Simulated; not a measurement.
# GaBN (doublet): one geometry, many settings at distance N2–Ga3 = 1.663 Å

What do other methods and options give for GaBN (doublet) at this geometry, and how long do they take?

The runs use an electronic-structure code, Gaussian basis; the settings change from run to run.

30 further runs of the same task are left out: 1 for a known fault of the program, 1 for a mislabelled method, 25 that didn't finish, 3 set aside as unsound or not needed.

### Step 1. What is computed

The geometry derives from a PBE0/def2-TZVP stationary point (not a proven minimum). One bond is set to the value named and the two fragments are kept rigid. No spin-orbit coupling is included. The filled d shell of Ga may be among the frozen orbitals whatever the setting's name suggests; the logs give the count.

3 atoms, charge 0, spin multiplicity 2.

Atoms are counted from 1 here; the program's logs count them from 0.

Bond lengths: B1–N2 1.262 Å, N2–Ga3 1.663 Å. Angles: B1–N2–Ga3 180.0°.

### Step 2. HF/cc-pVDZ

in.yaml reads:

```yaml
crystal:
  periodic: [false, false, false]
  atoms:
    - {symbol: B, position_ang: [0.000000, 0.000000, 1.395667]}
    - {symbol: N, position_ang: [0.000000, 0.000000, 0.133667]}
    - {symbol: Ga, position_ang: [0.000000, 0.000000, -1.529333]}
basis:
  gaussian: {orbitals: cc-pVDZ}
magnetization: {spin_polarized: true, initial_magnetization: 1}
hamiltonian: {xc: hf}
output: {forces: true, orbitals: {seedname: orbitals}}
```

Run with:

```console
dft run in.yaml --threads 1 --pin off --events-out ev --progress --plain --max-ram 2393MiB
```

What it wrote:

```text
Functional definition: HF
  name "HF"
  cite "Fock, Z. Phys. 61, 126 (1930) doi:10.1007/BF01340294"
  parent pbe
  exchange = exact_x
  correlation = 0
596 factors; integrals over basis functions are off by at most 1.2e-3 eV
mean field evaluation 1: about -54480.1751 eV, gradient 2.8e1 eV
mean field evaluation 2: about -54480.2363 eV, gradient 2.8e1 eV
mean field evaluation 4: about -54484.4797 eV, gradient 3.8e0 eV
mean field evaluation 8: about -54485.4286 eV, gradient 1.3e0 eV
mean field evaluation 16: about -54485.4953 eV, gradient 2.4e-5 eV
mean field evaluation 32: about -54485.4906 eV, gradient 1.5e-1 eV
mean field evaluation 64: about -54483.6696 eV, gradient 1.1e0 eV
mean field evaluation 96: about -54485.4930 eV, gradient 1.7e-1 eV
mean field -54485.49528714 eV, -2002.3050202073 hartree, gradient 2.0e-5 eV, S^2 0.803113; 0 other end points of the search recorded, 0 dependent functions left out
the calculation of the forces begins
reference -54485.49528714 eV, -2002.3050202073 hartree; 22, 21 occupied and 33, 34 virtual orbitals, 596 factors
Total energy: -54485.49528714 eV, -2002.3050202073 hartree
Atom 0 at     0.000000     0.000000     1.395667 Å, force     0.000000    -0.000000    -0.467209 eV/Å
Atom 1 at     0.000000     0.000000     0.133667 Å, force     0.000000     0.000000     7.421331 eV/Å
Atom 2 at     0.000000     0.000000    -1.529333 Å, force    -0.000000    -0.000000    -6.954123 eV/Å
Dipole moment:     0.000000     0.000000     0.523662 e Å
```

Run time: 2 s. Hardware: 1 thread of Arm Neoverse V1, shared host.

From the report: ⟨S²⟩ of the determinant 0.803 (pure doublet: 0.75).

### Step 3. CASSCF(3,3)/STO-3G

in.yaml reads:

```yaml
crystal:
  periodic: [false, false, false]
  atoms:
    - {symbol: B, position_ang: [0.000000, 0.000000, 1.395667]}
    - {symbol: N, position_ang: [0.000000, 0.000000, 0.133667]}
    - {symbol: Ga, position_ang: [0.000000, 0.000000, -1.529333]}
basis:
  gaussian: {orbitals: STO-3G}
magnetization: {spin_polarized: false, initial_magnetization: 1}
correlation: {active_space: {window: {electrons: 3, orbitals: 3}, states: [{multiplicity: 2, weights: [1, 1, 1, 1]}, {multiplicity: 4, weights: [1]}]}}
output: {forces: true}
```

Launched as before.

What it wrote, shortened:

```text
Functional definition: HF
  name "HF"
  cite "Fock, Z. Phys. 61, 126 (1930) doi:10.1007/BF01340294"
  parent pbe
[...]
396 factors; integrals over basis functions are off by at most 3.4e-8 eV
[...]
mean field -53851.47228687 eV, -1979.0051047037 hartree, gradient 2.8e-6 eV, S^2 0.750000; 18 other end points of the search recorded, 0 dependent functions left out
reference -53851.47228687 eV, -1979.0051047037 hartree; 22, 21 occupied and 6, 7 virtual orbitals, 396 factors
state -53852.23790530 eV, -1979.0332406619 hartree
state -53851.77883735 eV, -1979.0163702257 hartree
state -53848.99865758 eV, -1978.9142005040 hartree
state -53847.63198113 eV, -1978.8639760706 hartree
state -53852.37668498 eV, -1979.0383407211 hartree
[...]
Total energy: -53850.60481327 eV, -1978.9732256367 hartree
Atom 0 at     0.000000     0.000000     1.395667 Å, force    -0.000000     0.000000    -0.809681 eV/Å
Atom 1 at     0.000000     0.000000     0.133667 Å, force     0.000000    -0.000000    -0.229802 eV/Å
Atom 2 at     0.000000     0.000000    -1.529333 Å, force    -0.000000     0.000000     1.039482 eV/Å
Dipole moment:    -0.000000     0.000000     0.283015 e Å
```

It took 3.5 s on 1 thread of Arm Neoverse V1, shared host.

From the report: 9 determinants; active occupations (of the averaged states) 1.21, 1.19, 0.60.

### Step 4. NEVPT4(SD)(3,5)/6-31G

in.yaml reads:

```yaml
crystal:
  periodic: [false, false, false]
  atoms:
    - {symbol: B, position_ang: [0.000000, 0.000000, 1.395667]}
    - {symbol: N, position_ang: [0.000000, 0.000000, 0.133667]}
    - {symbol: Ga, position_ang: [0.000000, 0.000000, -1.529333]}
basis:
  gaussian: {orbitals: 6-31G}
magnetization: {spin_polarized: false, initial_magnetization: 1}
correlation: {method: fic_nevpt4_sd, electrons: outside_noble_gas, active_space: {window: {electrons: 3, orbitals: 5}}}
```

Launched as before.

What it wrote, shortened:

```text
Functional definition: HF
  name "HF"
  cite "Fock, Z. Phys. 61, 126 (1930) doi:10.1007/BF01340294"
  parent pbe
[...]
515 factors; integrals over basis functions are off by at most 1.4e-4 eV
[...]
mean field -54476.86305341 eV, -2001.9877914687 hartree, gradient 8.7e-7 eV, S^2 0.750000; 6 other end points of the search recorded, 0 dependent functions left out
reference -54476.86305341 eV, -2001.9877914687 hartree; 22, 21 occupied and 25, 26 virtual orbitals, 515 factors
state -54477.53694371 eV, -2002.0125564806 hartree
state -54477.53694371 eV, -2002.0125564806 hartree; corrected -54482.08289908 eV, -2002.1796172589 hartree
state -54477.51675257 eV, -2002.0118144697 hartree
state -54477.51675257 eV, -2002.0118144697 hartree; corrected -54482.07859442 eV, -2002.1794590657 hartree
state -54477.53694371 eV, -2002.0125564806 hartree; corrected -54482.08289908 eV, -2002.1796172589 hartree
Total energy: -54482.08289908 eV, -2002.1796172589 hartree
```

Wall time 7 s (1 thread of Arm Neoverse V1, shared host).

From the report: 26 determinants; active occupations 1.95, 1.00, 0.05, 0.00, 0.00.

### Step 5. CCSD(T) on ROHF/STO-3G

in.yaml reads:

```yaml
crystal:
  periodic: [false, false, false]
  atoms:
    - {symbol: B, position_ang: [0.000000, 0.000000, 1.395667]}
    - {symbol: N, position_ang: [0.000000, 0.000000, 0.133667]}
    - {symbol: Ga, position_ang: [0.000000, 0.000000, -1.529333]}
basis:
  gaussian: {orbitals: STO-3G}
magnetization: {spin_polarized: false, initial_magnetization: 1}
correlation: {method: ccsd_t, electrons: outside_noble_gas}
accuracy: high
```

The command is unchanged.

What it wrote, shortened:

```text
Functional definition: HF
  name "HF"
  cite "Fock, Z. Phys. 61, 126 (1930) doi:10.1007/BF01340294"
  parent pbe
[...]
410 factors; integrals over basis functions are off by at most 4.2e-9 eV
[...]
mean field -53851.47228691 eV, -1979.0051047051 hartree, gradient 2.6e-8 eV, S^2 0.750000; 19 other end points of the search recorded, 0 dependent functions left out
[...]
determinant -53851.47228691 eV, -1979.0051047051 hartree, with singles and doubles -53855.28845482 eV, -1979.1453462890 hartree
determinant -53851.42430127 eV, -1979.0033412652 hartree, with singles and doubles -53854.94557017 eV, -1979.1327455105 hartree
determinant -53851.22562535 eV, -1978.9960400599 hartree, with singles and doubles -53855.16151360 eV, -1979.1406812853 hartree
determinant -53849.80567525 eV, -1978.9438578561 hartree, with singles and doubles -53853.78305699 eV, -1979.0900239390 hartree
[...]
determinant -53851.47228691 eV, -1979.0051047051 hartree, with singles and doubles -53855.28779957 eV, -1979.1453222089 hartree
determinant -53851.42430127 eV, -1979.0033412652 hartree, with singles and doubles -53854.94569517 eV, -1979.1327501041 hartree
determinant -53851.22562535 eV, -1978.9960400599 hartree, with singles and doubles -53855.16109415 eV, -1979.1406658708 hartree
unrestricted determinant -53852.85091326 eV, -1979.0557682887 hartree, S^2 1.9222
16 core orbitals not correlated, not the lowest: weight in the atoms' cores, before any rotation towards them, 0.024 or more for the frozen orbitals, at most 0.327 for the correlated occupied ones
reference -53851.47228691 eV, -1979.0051047051 hartree; 6, 5 occupied and 6, 7 virtual orbitals, 410 factors
second order -3.32657931 eV of doubles, -0.00387921 eV of singles
cycle   1  -3.81550922 eV  change    3.4e-6 eV  update   2.9e-6
[...]
cycle  15  -3.81550400 eV  change  -8.1e-11 eV  update  3.4e-10
perturbative correction -0.28111845 eV, -0.0103309126 hartree
Total energy: -53855.56890936 eV, -1979.1556528034 hartree
```

It took 7.5 s on 1 thread of Arm Neoverse V1, shared host.

From the report: correlation -4.0966 eV; T1 0.028; largest double amplitude 0.11.

### Step 6. MP2 on ROHF/cc-pVDZ

in.yaml: that of step 5 with these lines changed.

```diff
@@ -7,5 +7,4 @@
 basis:
-  gaussian: {orbitals: STO-3G}
+  gaussian: {orbitals: cc-pVDZ}
 magnetization: {spin_polarized: false, initial_magnetization: 1}
-correlation: {method: ccsd_t, electrons: outside_noble_gas}
-accuracy: high
+correlation: {method: mp2, electrons: outside_noble_gas}
```

The command is unchanged.

What it wrote, shortened:

```text
Functional definition: HF
  name "HF"
  cite "Fock, Z. Phys. 61, 126 (1930) doi:10.1007/BF01340294"
  parent pbe
[...]
596 factors; integrals over basis functions are off by at most 1.2e-3 eV
[...]
mean field -54485.39951372 eV, -2002.3015005988 hartree, gradient 2.8e-6 eV, S^2 0.750000; 8 other end points of the search recorded, 0 dependent functions left out
[...]
16 core orbitals not correlated: weight in the atoms' cores, before any rotation towards them, 0.829 or more for the frozen orbitals, at most 0.158 for the correlated occupied ones
reference -54485.39951372 eV, -2002.3015005988 hartree; 6, 5 occupied and 33, 34 virtual orbitals, 596 factors
second order -6.89552500 eV of doubles, -0.02869789 eV of singles
Total energy: -54492.32373660 eV, -2002.5559610963 hartree
```

It took 5 s on 1 thread of Arm Neoverse V1, shared host.

### Step 7. CCSD(T)/cc-pVDZ

in.yaml: that of step 6 with these lines changed.

```diff
@@ -8,3 +8,4 @@
   gaussian: {orbitals: cc-pVDZ}
-magnetization: {spin_polarized: false, initial_magnetization: 1}
-correlation: {method: mp2, electrons: outside_noble_gas}
+magnetization: {spin_polarized: true, initial_magnetization: 1}
+hamiltonian: {xc: {name: B3LYP}}
+correlation: {method: ccsd_t, electrons: valence}
```

Same command.

What it wrote, shortened:

```text
Functional definition: B3LYP
  name "B3LYP"
  cite "Stephens, Devlin, Chabalowski & Frisch, J. Phys. Chem. 98, 11623 (1994) doi:10.1021/j100096a001"
  cite "Becke, Phys. Rev. A 38, 3098 (1988) doi:10.1103/PhysRevA.38.3098"
  cite "Lee, Yang & Parr, Phys. Rev. B 37, 785 (1988) doi:10.1103/PhysRevB.37.785"
  cite "Vosko, Wilk & Nusair, Can. J. Phys. 58, 1200 (1980) doi:10.1139/p80-159"
[...]
596 factors; integrals over basis functions are off by at most 1.2e-3 eV
[...]
mean field -54542.71734106 eV, -2004.4078919022 hartree, gradient 2.1e-6 eV, S^2 0.757039; 0 other end points of the search recorded, 0 dependent functions left out
11 core orbitals not correlated: weight in the atoms' cores, before any rotation towards them, 1.000 or more for the frozen orbitals, at most 0.000 for the correlated occupied ones
reference -54484.63273751 eV, -2002.2733220928 hartree; 11, 10 occupied and 33, 34 virtual orbitals, 596 factors
second order -8.21844771 eV of doubles, -0.57775343 eV of singles
cycle   1  -8.07353666 eV  change    7.0e-1 eV  update   1.3e-1
[...]
cycle  14  -8.62134480 eV  change   -1.4e-6 eV  update   4.5e-6
perturbative correction -0.45401191 eV, -0.0166846299 hartree
Total energy: -54493.70809422 eV, -2002.6068353005 hartree
```

It took 4.8 s on 1 thread of Arm Neoverse V1, shared host.

From the report: ⟨S²⟩ of the determinant 0.757 (pure doublet: 0.75); correlation -9.0754 eV; T1 0.026; largest double amplitude 0.09. The orbitals are Kohn-Sham ones, so correlation energy and T1 don't compare with those on Hartree-Fock orbitals.

### Step 8. HF/6-31G

in.yaml reads:

```yaml
crystal:
  periodic: [false, false, false]
  atoms:
    - {symbol: B, position_ang: [0.000000, 0.000000, 1.395667]}
    - {symbol: N, position_ang: [0.000000, 0.000000, 0.133667]}
    - {symbol: Ga, position_ang: [0.000000, 0.000000, -1.529333]}
basis:
  gaussian: {orbitals: 6-31G}
magnetization: {spin_polarized: false, initial_magnetization: 1}
hamiltonian: {xc: hf}
accuracy: high
scf: {lower_state_search: off}
output: {orbitals: {seedname: orbitals}}
```

Launched as before.

What it wrote:

```text
Functional definition: HF
  name "HF"
  cite "Fock, Z. Phys. 61, 126 (1930) doi:10.1007/BF01340294"
  parent pbe
  exchange = exact_x
  correlation = 0
these checks for a lower state are left out or cut short: stability, starts, cluster_reference, orbital_swaps, neighbouring_geometries, increment
873 factors; integrals over basis functions are off by at most 4.7e-9 eV
mean field evaluation 1: about -54471.6630 eV, gradient 3.9e1 eV
mean field evaluation 2: about -54471.7856 eV, gradient 3.9e1 eV
mean field evaluation 4: about -54476.1298 eV, gradient 6.6e0 eV
mean field evaluation 8: about -54476.8394 eV, gradient 6.9e-1 eV
mean field evaluation 16: about -54476.8632 eV, gradient 2.0e-5 eV
mean field -54476.86321715 eV, -2001.9877974861 hartree, gradient 2.5e-8 eV, S^2 0.750000; 0 other end points of the search recorded, 0 dependent functions left out
reference -54476.86321715 eV, -2001.9877974861 hartree; 22, 21 occupied and 25, 26 virtual orbitals, 873 factors
Total energy: -54476.86321715 eV, -2001.9877974861 hartree
Checks for a lower state left out: stability, starts, cluster_reference, orbital_swaps, neighbouring_geometries, increment
```

It took 0.81 s on 1 thread of Arm Neoverse V1, shared host.

### Step 9. CCSD(T) on ROHF/cc-pVDZ

in.yaml reads:

```yaml
crystal:
  periodic: [false, false, false]
  atoms:
    - {symbol: B, position_ang: [0.000000, 0.000000, 1.395667]}
    - {symbol: N, position_ang: [0.000000, 0.000000, 0.133667]}
    - {symbol: Ga, position_ang: [0.000000, 0.000000, -1.529333]}
basis:
  gaussian: {orbitals: cc-pVDZ}
magnetization: {spin_polarized: false, initial_magnetization: 1}
correlation: {method: ccsd_t, electrons: outside_noble_gas, diis_vectors: 4}
```

Same command.

What it wrote, shortened:

```text
Functional definition: HF
  name "HF"
  cite "Fock, Z. Phys. 61, 126 (1930) doi:10.1007/BF01340294"
  parent pbe
[...]
596 factors; integrals over basis functions are off by at most 1.2e-3 eV
[...]
mean field -54485.39951372 eV, -2002.3015005988 hartree, gradient 2.8e-6 eV, S^2 0.750000; 8 other end points of the search recorded, 0 dependent functions left out
[...]
determinant -54485.39951372 eV, -2002.3015005988 hartree, with singles and doubles -54492.81165530 eV, -2002.5738917780 hartree
determinant -54483.00268286 eV, -2002.2134186897 hartree, with singles and doubles -54489.98397830 eV, -2002.4699765649 hartree
determinant -54479.21586693 eV, -2002.0742557708 hartree, with singles and doubles -54489.38441936 eV, -2002.4479431803 hartree
16 core orbitals not correlated: weight in the atoms' cores, before any rotation towards them, 0.829 or more for the frozen orbitals, at most 0.158 for the correlated occupied ones
reference -54485.39951372 eV, -2002.3015005988 hartree; 6, 5 occupied and 33, 34 virtual orbitals, 596 factors
second order -6.89552500 eV of doubles, -0.02869789 eV of singles
cycle   1  -7.41365293 eV  change   -1.5e-3 eV  update   3.9e-3
[...]
cycle  10  -7.41634159 eV  change    4.0e-6 eV  update   4.8e-6
perturbative correction -0.33098116 eV, -0.0121633331 hartree
Total energy: -54493.14683646 eV, -2002.5862094585 hartree
```

Run time: 8.5 s. Hardware: 1 thread of Arm Neoverse V1, shared host.

From the report: correlation -7.7473 eV; T1 0.033; largest double amplitude 0.09.

### Step 10. BCCD(T) on UHF/6-31G*

in.yaml reads:

```yaml
crystal:
  periodic: [false, false, false]
  atoms:
    - {symbol: B, position_ang: [0.000000, 0.000000, 1.395667]}
    - {symbol: N, position_ang: [0.000000, 0.000000, 0.133667]}
    - {symbol: Ga, position_ang: [0.000000, 0.000000, -1.529333]}
basis:
  gaussian: {orbitals: "6-31G*"}
magnetization: {spin_polarized: true, initial_magnetization: 1}
correlation: {method: bccd_t, electrons: outside_noble_gas}
output: {forces: true}
```

Launched as before.

What it wrote, shortened:

```text
Functional definition: HF
  name "HF"
  cite "Fock, Z. Phys. 61, 126 (1930) doi:10.1007/BF01340294"
  parent pbe
[...]
594 factors; integrals over basis functions are off by at most 4.7e-4 eV
[...]
mean field -54478.61091046 eV, -2002.0520240306 hartree, gradient 2.6e-6 eV, S^2 0.802240; 14 other end points of the search recorded, 0 dependent functions left out
determinant -54478.61091046 eV, -2002.0520240306 hartree, with singles and doubles -54485.98735745 eV, -2002.3231034577 hartree
determinant -54476.23980211 eV, -2001.9648874059 hartree, with singles and doubles -54483.01318923 eV, -2002.2138047916 hartree
determinant -54476.08466430 eV, -2001.9591861964 hartree, with singles and doubles -54483.05577996 eV, -2002.2153699718 hartree
determinant -54475.90331298 eV, -2001.9525216584 hartree, with singles and doubles -54483.77488501 eV, -2002.2417965949 hartree
determinant -54475.38970918 eV, -2001.9336470671 hartree, with singles and doubles -54482.67727959 eV, -2002.2014603401 hartree
16 core orbitals not correlated: weight in the atoms' cores, before any rotation towards them, 0.787 or more for the frozen orbitals, at most 0.200 for the correlated occupied ones
reference -54478.61091046 eV, -2002.0520240306 hartree; 6, 5 occupied and 43, 44 virtual orbitals, 594 factors
second order -6.89573546 eV of doubles, -0.00000000 eV of singles
cycle   1  -7.33190395 eV  change   -9.0e-2 eV  update   2.2e-2
[...]
cycle  16  -7.34752431 eV  change   -6.6e-8 eV  update   3.2e-7
perturbative correction -0.36962659 eV, -0.0135835267 hartree
[...]
Total energy: -54486.32806137 eV, -2002.3356240955 hartree
Atom 0 at     0.000000     0.000000     1.395667 Å, force    -0.000000    -0.000000     1.574831 eV/Å
Atom 1 at     0.000000     0.000000     0.133667 Å, force     0.000000     0.000000     5.682673 eV/Å
Atom 2 at     0.000000     0.000000    -1.529333 Å, force     0.000000     0.000000    -7.257503 eV/Å
Dipole moment:     0.000000     0.000000     0.323407 e Å
```

It took 24 s on 1 thread of Arm Neoverse V1, shared host; peak memory 0.31 GiB.

From the report: ⟨S²⟩ of the determinant 0.802 (pure doublet: 0.75); correlation -7.7172 eV; largest double amplitude 0.08.

### Step 11. The runs in one table

Where basis and cores are those of an earlier UCCSDT(Q)/cc-pVDZ run (-54493.2096 eV), and the state is the same kind, the miss against it is given.

```csv
level,correlated,functions,energy (eV),from UCCSDT(Q) (meV),time
HF/cc-pVDZ,,55,-54485.4953,7714.4,2 s
"CASSCF(3,3)/STO-3G (mean of several states)",,28,-53850.6048,,3.5 s
"NEVPT4(SD)(3,5)/6-31G",outside noble gas,47,-54482.0829,,7 s
CCSD(T) on ROHF/STO-3G,outside noble gas,28,-53855.5689,,7.5 s
MP2 on ROHF/cc-pVDZ,outside noble gas,55,-54492.3237,885.9,5 s
CCSD(T)/cc-pVDZ (on B3LYP orbitals),valence,55,-54493.7081,,4.8 s
HF/6-31G,,47,-54476.8632,,0.81 s
CCSD(T) on ROHF/cc-pVDZ,outside noble gas,55,-54493.1468,62.8,8.5 s
BCCD(T) on UHF/6-31G*,outside noble gas,65,-54486.3281,,24 s
```

### Step 12. Outcome

| quantity | value |
| --- | --- |
| runs | 9 |
| quickest | HF/6-31G, 0.81 s |
| slowest | BCCD(T) on UHF/6-31G*, 24 s |

Total energies in different bases, with other cores or another treatment of relativity can't be set against each other. BCCD(T) on UHF/6-31G* took 30 times as long as HF/6-31G; the jobs differ in more than the method. Among the correlated runs with a miss given, it spans +63 to +886 meV. Hartree-Fock, CASSCF and CASCI lack dynamic correlation by design.
